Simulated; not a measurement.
# CSO: lattice vibrations and screening, part 4 of 4

This session takes CSO and sets out to relax the cell, tighten the relaxation for response calculations and get the zone-centre modes.

DFT PBE+D3(BJ), scalar-relativistic, plane waves, PAW. Earlier steps stand in the parts before.

## Step 6: Zone-centre modes

Input file input.yaml:

```yaml
crystal:
  lattice:
    - [3.1013688679, 1.7905761508, 1.9703644341]
    - [-3.1013688679, 1.7905761508, 1.9703644341]
    - [0.0, -3.5811523015, 1.9703644341]
  atoms:
    - { symbol: C, position: [0.7990593249, 0.7990593249, 0.7990593249] }
    - { symbol: S, position: [0.5343657021, 0.5343657021, 0.5343657021] }
    - { symbol: O, position: [0.9967749731, 0.9967749731, 0.9967749731] }
basis:
  ecutwfc: 420
kpoints:
  mp_grid: { grid: [3, 3, 3] }
hamiltonian:
  xc: pbe
  dispersion: d3bj
scf:
  occupations: { method: fixed }
output:
  eigenvalues: true
phonons:
  method: dfpt
  dielectric: true
  rigid_motions: translations
  eigenvectors: true
```

Started as:

```
dft run input.yaml --threads 1 --pin off --max-ram 2560MiB --backend cpu --events-out ev --progress --plain --runs-dir out
```

What it wrote:

```text
Warning: RAYON_NUM_THREADS=1 ignored (pool sized by the plan → 1); use --threads N
Engine: dft, x86_64-unknown-linux-gnu
Pseudopotentials: kind: paw
Pseudopotential: C, paw, valence charge 4, recommended cutoff 420 eV (normal), C.paw
Pseudopotential: S, paw, valence charge 6, recommended cutoff 420 eV (normal), S.paw
Pseudopotential: O, paw, valence charge 6, recommended cutoff 420 eV (normal), O.paw
Functional definition: PBE
  parameter kappa = 0.804
  parameter beta = 0.06672455060314922
  exchange = pbe_x(kappa = kappa, mu = beta*pi^2/3)
  correlation = pbe_c(beta = beta)
Crystal: 3 atoms, lattice volume = 65.651 Å³
Basis set: ecut = 420 eV, 1279 PW (Γ), exchange–correlation on 60×60×60 points (8 copies of the dense FFT grid, shifted against one another)
Bands: 12, of which v1, the nominal top of the filled ones, is band 8 counted from 1 (7 counted from 0)
Symmetry: 6 space group operations
k-points: 10 of 27 (irreducible under 2 space group operations, time reversal used)
Non-local potential: C, projectors of the file, l = 0: 2, l = 1: 2, l = 2: 1
Non-local potential: S, projectors of the file, l = 0: 2, l = 1: 2, l = 2: 2
Non-local potential: O, projectors of the file, l = 0: 2, l = 1: 2, l = 2: 1
PAW form: soft (Blöchl's): semilocal exchange-correlation on the pseudo side does not see the compensation charge
PAW one-centre angular grid: C, 110 points (default); XC on 64 Gauss nodes
PAW one-centre angular grid: S, 110 points (default); XC on 64 Gauss nodes
PAW one-centre angular grid: O, 110 points (default); XC on 64 Gauss nodes
Initial density: superposition of atomic densities (neutral atoms: chi_scale 0, normalization atom), corrected by the library's trained network
Initial wavefunctions: pseudopotential atomic-orbital guess
Functional: x = pbe(κ = 0.804, μ = 0.2195149727645171), c = pbe(β = 0.06672455060314922)
SCF iter   1: F=—  HF=-1719.853176 eV  |F-HF|=—  |Δ(HF+E_count)|=         —  Δρ=5.07e-3  dr2=3.11e-2  ethr=1.77e-3  ⟨swp⟩=5.0  Hψ=700  notcnv=0  defer=20
preconditioner: auto → none  [insulator: Δε(μ)=4.826 eV  Ē_g=11.505 eV  n_scr=12 (ndim 8)  ℏωp=17.1 eV  f_vac=0.115  ε∞_Penn≈3.2]
SCF iter   2: F=—  HF=-1719.851586 eV  |F-HF|=—  |Δ(HF+E_count)|=   1.59e-3  Δρ=4.70e-3  dr2=2.52e-2  ethr=1.95e-4  ⟨swp⟩=2.1  Hψ=262  notcnv=0  defer=20
SCF iter   3: F=—  HF=-1719.845930 eV  |F-HF|=—  |Δ(HF+E_count)|=   5.66e-3  Δρ=1.00e-3  dr2=3.90e-4  ethr=1.58e-4  ⟨swp⟩=2.9  Hψ=188  notcnv=0  defer=20
SCF iter   4: F=—  HF=-1719.846442 eV  |F-HF|=—  |Δ(HF+E_count)|=   5.12e-4  Δρ=4.96e-4  dr2=1.37e-4  ethr=2.44e-6  ⟨swp⟩=2.2  Hψ=200  notcnv=0  defer=20
SCF iter   5: F=—  HF=-1719.846632 eV  |F-HF|=—  |Δ(HF+E_count)|=   1.90e-4  Δρ=1.67e-4  dr2=1.64e-5  ethr=8.56e-7  ⟨swp⟩=2.0  Hψ=202  notcnv=0  defer=20
SCF iter   6: F=—  HF=-1719.846637 eV  |F-HF|=—  |Δ(HF+E_count)|=   5.61e-6  Δρ=3.72e-5  dr2=4.46e-7  ethr=1.03e-7  ⟨swp⟩=2.0  Hψ=200  notcnv=0
SCF iter   7: F=—  HF=-1719.846640 eV  |F-HF|=—  |Δ(HF+E_count)|=   3.15e-6  Δρ=7.34e-6  dr2=4.88e-8  ethr=2.79e-9  ⟨swp⟩=2.0  Hψ=180  notcnv=0
SCF iter   8: F=—  HF=-1719.846640 eV  |F-HF|=—  |Δ(HF+E_count)|=   4.98e-9  Δρ=2.66e-6  dr2=5.73e-9  ethr=3.05e-10  ⟨swp⟩=2.0  Hψ=191  notcnv=0
SCF iter   9: F=-1719.846640 eV  HF=-1719.846640 eV  |F-HF|=2.09e-11  |Δ(HF+E_count)|=   1.02e-9  Δρ=3.29e-7  dr2=7.76e-11  ethr=1.00e-12  ⟨swp⟩=7.6  Hψ=881  notcnv=0
SCF 1 converged in 9 iterations: F = -1719.846640 eV  dr2 = 7.76e-11
NSCF: frozen V_eff on 7 k-points
DFPT response loops at Γ: preconditioner auto → none (the input reference at scf.mixing.eps_inf says where Resta's filter doesn't serve); β = 0.50; Broyden in place of MSR1
── the response to a field inside a basis, on 4×4×4 k-points: an SCF that follows is theirs, and a resumed run solves both again ──
Bands: 9, of which v1, the nominal top of the filled ones, is band 8 counted from 1 (7 counted from 0)
k-points: 10 of 64 (time reversal used)
Initial density: handed on by an earlier stage of this run
Initial wavefunctions: pseudopotential atomic-orbital guess (no wavefunctions were taken with the density)
Eigensolver: Dense (10 Hₖ)
SCF iter   1: F=—  HF=-1719.850036 eV  |F-HF|=—  |Δ(HF+E_count)|=         —  Δρ=3.76e-4  dr2=2.76e-5  ethr=1.00e-1
preconditioner: auto → none  [insulator: Δε(μ)=4.778 eV  Ē_g=9.835 eV  n_scr=12 (ndim 8)  ℏωp=17.1 eV  f_vac=0.103  ε∞_Penn≈4.0]
SCF iter   2: F=—  HF=-1719.850043 eV  |F-HF|=—  |Δ(HF+E_count)|=   7.45e-6  Δρ=2.42e-4  dr2=2.98e-5  ethr=1.73e-7
SCF iter   3: F=—  HF=-1719.850039 eV  |F-HF|=—  |Δ(HF+E_count)|=   4.08e-6  Δρ=1.30e-4  dr2=2.41e-6  ethr=1.73e-7
SCF iter   4: F=—  HF=-1719.850040 eV  |F-HF|=—  |Δ(HF+E_count)|=   1.54e-6  Δρ=3.51e-5  dr2=3.50e-7  ethr=1.51e-8
SCF iter   5: F=-1719.850041 eV  HF=-1719.850041 eV  |F-HF|=4.31e-9  |Δ(HF+E_count)|=   9.30e-8  Δρ=8.15e-6  dr2=1.83e-8  ethr=2.19e-9
SCF 1 converged in 5 iterations: F = -1719.850041 eV  dr2 = 1.83e-8
DFPT response loops at Γ: mixed as the last ones told, above
WARN: field response: ε∞ stands inside a basis, on 4×4×4 points; the force constants stand on the 3×3×3 k-mesh, whose period is 12.10 times the interband length at k = (0.0000, 0.0000, 0.0000), direct gap 4.946 eV, under 14: take them and everything formed from them as unconverged, and compare with a denser kpoints.mp_grid
SCF converged after 9 iterations
Free energy (F): -1719.846640 eV
Harris-Foulkes:  -1719.846640 eV  (|F-HF|=2.09e-11)
Internal energy: -1719.846640 eV  (E = F + TS)
E sigma→0 (E₀):  -1719.846640 eV
Fermi energy:    -0.792716 eV
--- Per-component energies (eV) ---
  E_band       = -122.523965
  E_kinetic    = 365.466719
  E_local      = -962.830183  (includes V_loc(G=0)·N_el)
  E_nonlocal   = 105.602332
  E_hartree    = 326.018743
  E_xc         = -214.866633
  E_vxc        = -235.332611  (∫ρ·V_xc dr)
  E_paw        = -857.716515  (= ΣΔE_a)
  E_vpaw       = -47.470040  (= ΣTr[D̂ρ^β])
  E_aug_tail   = 0.002450  (compensation charges beyond the density's cutoff)
  E_ewald      = -481.209820
  E_disp       = -0.313732  (pairwise vdW)
  E_smearing   = -0.000000  (= −TS)
  E_closure    = 0.000000  (closes the sum)
  Σ components = -1719.846640   (vs F -1719.846640, Δ=0.00e0)
--- Band table (eV; the first three rows and the last of 10) ---
  k-point 0: bands = ["-22.1060", "-14.2051", "-7.4200", "-4.9739", "-4.9739", "-4.8109", "-0.9467", "-0.9467", "3.9989", "3.9989", "5.0030", "7.9419"]
  k-point 1: bands = ["-22.0946", "-14.1911", "-7.0864", "-5.5225", "-5.0333", "-4.9873", "-1.2655", "-0.7927", "4.0839", "4.5439", "6.6485", "7.8801"]
  k-point 2: bands = ["-22.0946", "-14.1911", "-7.0864", "-5.5225", "-5.0333", "-4.9873", "-1.2655", "-0.7927", "4.0839", "4.5439", "6.6485", "7.8801"]
  k-point 9: bands = ["-22.0774", "-14.1028", "-7.1394", "-5.4505", "-5.3309", "-5.2381", "-1.3379", "-1.1463", "4.6079", "4.8231", "6.7819", "8.5515"]
--- Phonons (Γ-DFPT): 6 representative perturbations + reference, on 10 of 27 k-points (Σ response iterations 19) ---
  k mesh reduced under 2 symmetry operations, with k and −k counted as one. Each operation leaves every solved perturbation unchanged. A smaller set is not considered because the run solves the response to a homogeneous field
  ASR residual: 3.899e-4 → 0.000e0 eV/Å²; symmetrization residual: 5.603e-6 eV/Å²
  pairwise dispersion correction: d3bj (s6 = 1.0, s8 = 0.7875, a1 = 0.4289, a2_bohr = 4.4407), with the weights of each atom's references fixed at the reference crystal's, and the forces and stress that the weights' published response gives there kept as a pressure on the atom's counted neighbours (hamiltonian.dispersion)
  ASR residual per site (eV/Å²): 1.66e-4 3.90e-4 2.43e-4
  Γ frequencies (cm⁻¹): 0.00 0.00 0.00 89.68 89.68 501.03 501.03 870.29 2003.23
  ε∞ (high-frequency dielectric tensor):
        2.059503     0.000000     0.000000
        0.000000     2.059503     0.000000
        0.000000     0.000000     3.206328
  ε⁰ (static dielectric tensor: ions relaxed, cell fixed):
        2.201399     0.000000     0.000000
        0.000000     2.201399     0.000000
        0.000000     0.000000     3.466593
  ε⁰ − ε∞ (ionic part):
        0.141896     0.000000     0.000000
        0.000000     0.141896     0.000000
        0.000000     0.000000     0.260265
  softest optical mode at Γ: 89.68 cm⁻¹; the repairs (sum rule, projections) moved no ω² at Γ by more than (2.30 cm⁻¹)²
  Born effective charges Z* (e; rows j = field, columns β = displacement):
    site 0:
         0.15451    0.00000    0.00000
         0.00000    0.15451    0.00000
         0.00000    0.00000    3.42273
    site 1:
         0.05725   -0.00000    0.00000
        -0.00000    0.05725   -0.00000
         0.00000   -0.00000   -1.00734
    site 2:
        -0.21176   -0.00000   -0.00000
        -0.00000   -0.21176   -0.00000
        -0.00000   -0.00000   -2.41539
  Z* charge neutrality: 2.051e-3 e pre-enforcement
  solved inside a basis spanned on kpoints, on 4×4×4 k-points, its susceptibility summed on 8×8×8: ε∞ is read to err by 7.2e-3, Z* by 1.3e-2 e (field_mesh: kpoints solves on kpoints); Z* is corrected for what the basis lacks
  optical modes at Γ without the LO–TO term, one row a degenerate level:
      ω (cm⁻¹)  modes    IR ((D/Å)²/amu)
         89.68      2             0.0651
        501.03      2             0.1606
        870.29      1             0.1170
       2003.23      1            31.5284
  optical modes at Γ + LO–TO along q̂ = [1.0000, 0.0000, 0.0000]:
      ω (cm⁻¹)  modes    IR ((D/Å)²/amu)
         89.68      1             0.0326
         92.49      1             0.0322
        501.03      1             0.0803
        502.29      1             0.0807
        870.29      1             0.1170
       2003.23      1            31.5284
  optical modes at Γ + LO–TO along q̂ = [0.0000, 1.0000, 0.0000]:
      ω (cm⁻¹)  modes    IR ((D/Å)²/amu)
         89.68      1             0.0326
         92.49      1             0.0322
        501.03      1             0.0803
        502.29      1             0.0807
        870.29      1             0.1170
       2003.23      1            31.5284
  optical modes at Γ + LO–TO along q̂ = [0.0000, 0.0000, 1.0000]:
      ω (cm⁻¹)  modes    IR ((D/Å)²/amu)
         89.68      2             0.0651
        501.03      2             0.1606
        870.91      1             0.0970
       2081.46      1            31.5484
```

Wall time 25 s (1 thread of Intel Xeon Platinum 8259CL at 2.50GHz (Skylake/Cascade Lake), shared host); peak memory 0.44 GiB.

Optical levels at the zone centre, without the three acoustic modes and without the macroscopic field of LO modes (i: imaginary):

```
cm⁻¹    meV  modes  IR intensity ((D/Å)²/amu)
  90   11.1      2                       0.07
 501   62.1      2                       0.16
 870  107.9      1                       0.12
2003  248.4      1                      31.53
```

Displacements in the lowest optical mode (90 cm⁻¹), eigenvector over the root of the mass, scaled so that the longest move is 1. It is one member of a degenerate level, so its direction within the level is arbitrary.

```
atom      x      y     z
  C1   0.29   0.00  0.00
  S2  -0.61   0.01  0.00
  O3   1.00  -0.01  0.00
```

Displacements in the highest mode (2003 cm⁻¹), eigenvector over the root of the mass, scaled so that the longest move is 1.

```
atom     x     y      z
  C1  0.00  0.00  -1.00
  S2  0.00  0.00   0.08
  O3  0.00  0.00   0.59
```

Diagonal Born charges in e, distinct sites:

```
atom   Z*xx   Z*yy   Z*zz   mean
  C1   0.15   0.15   3.42   1.24
  S2   0.06   0.06  -1.01  -0.30
  O3  -0.21  -0.21  -2.42  -0.95
```

Each polar mode adds Δε = (4.92064×10⁷/V)·S/ν² along z (S its oscillator strength in e²/amu, ν in cm⁻¹, V = 65.65 Å³):

```
ν (cm⁻¹)    S_zz    Δε
   870.3  0.0051  0.01
  2003.2  1.3666  0.26
```

The sum is 0.26; with ε∞,zz = 3.21 that makes 3.47, and the run's static tensor has 3.47.

For a wave vector along z the longitudinal modes lie at 871, 2081 cm⁻¹. The Lyddane–Sachs–Teller product Π(ν_LO/ν_TO)² = 1.08 matches ε0/ε∞ = 1.08.

## Step 7: What came out

The summary covers parts 1 to 4. Changes of volume or cell count from the first structure of part 1.

| quantity | value |
| --- | --- |
| relaxed cell (conventional) | a = 6.203 Å, b = 6.203 Å, c = 5.911 Å, α = 90.00°, β = 90.00°, γ = 120.00° |
| space group (0.01 Å) | R3m (No. 160) |
| volume | 21.88 Å³/atom |
| optical modes at Γ (without the LO field) | 90 to 2003 cm⁻¹ |
| ε∞, principal values | 2.06, 2.06, 3.21 |
| ε0 with the ions free | 2.2, 2.2, 3.5 |
| mean Born charges | C +1.24, S -0.30, O -0.95 e |
| LO modes for q along z | 871, 2081 cm⁻¹ |

Relaxation lowered the volume by 13.7 %. No zone-centre mode is imaginary. That tests stability at Γ alone. By the run's own warning the mesh is too coarse for the force constants and what follows from them.
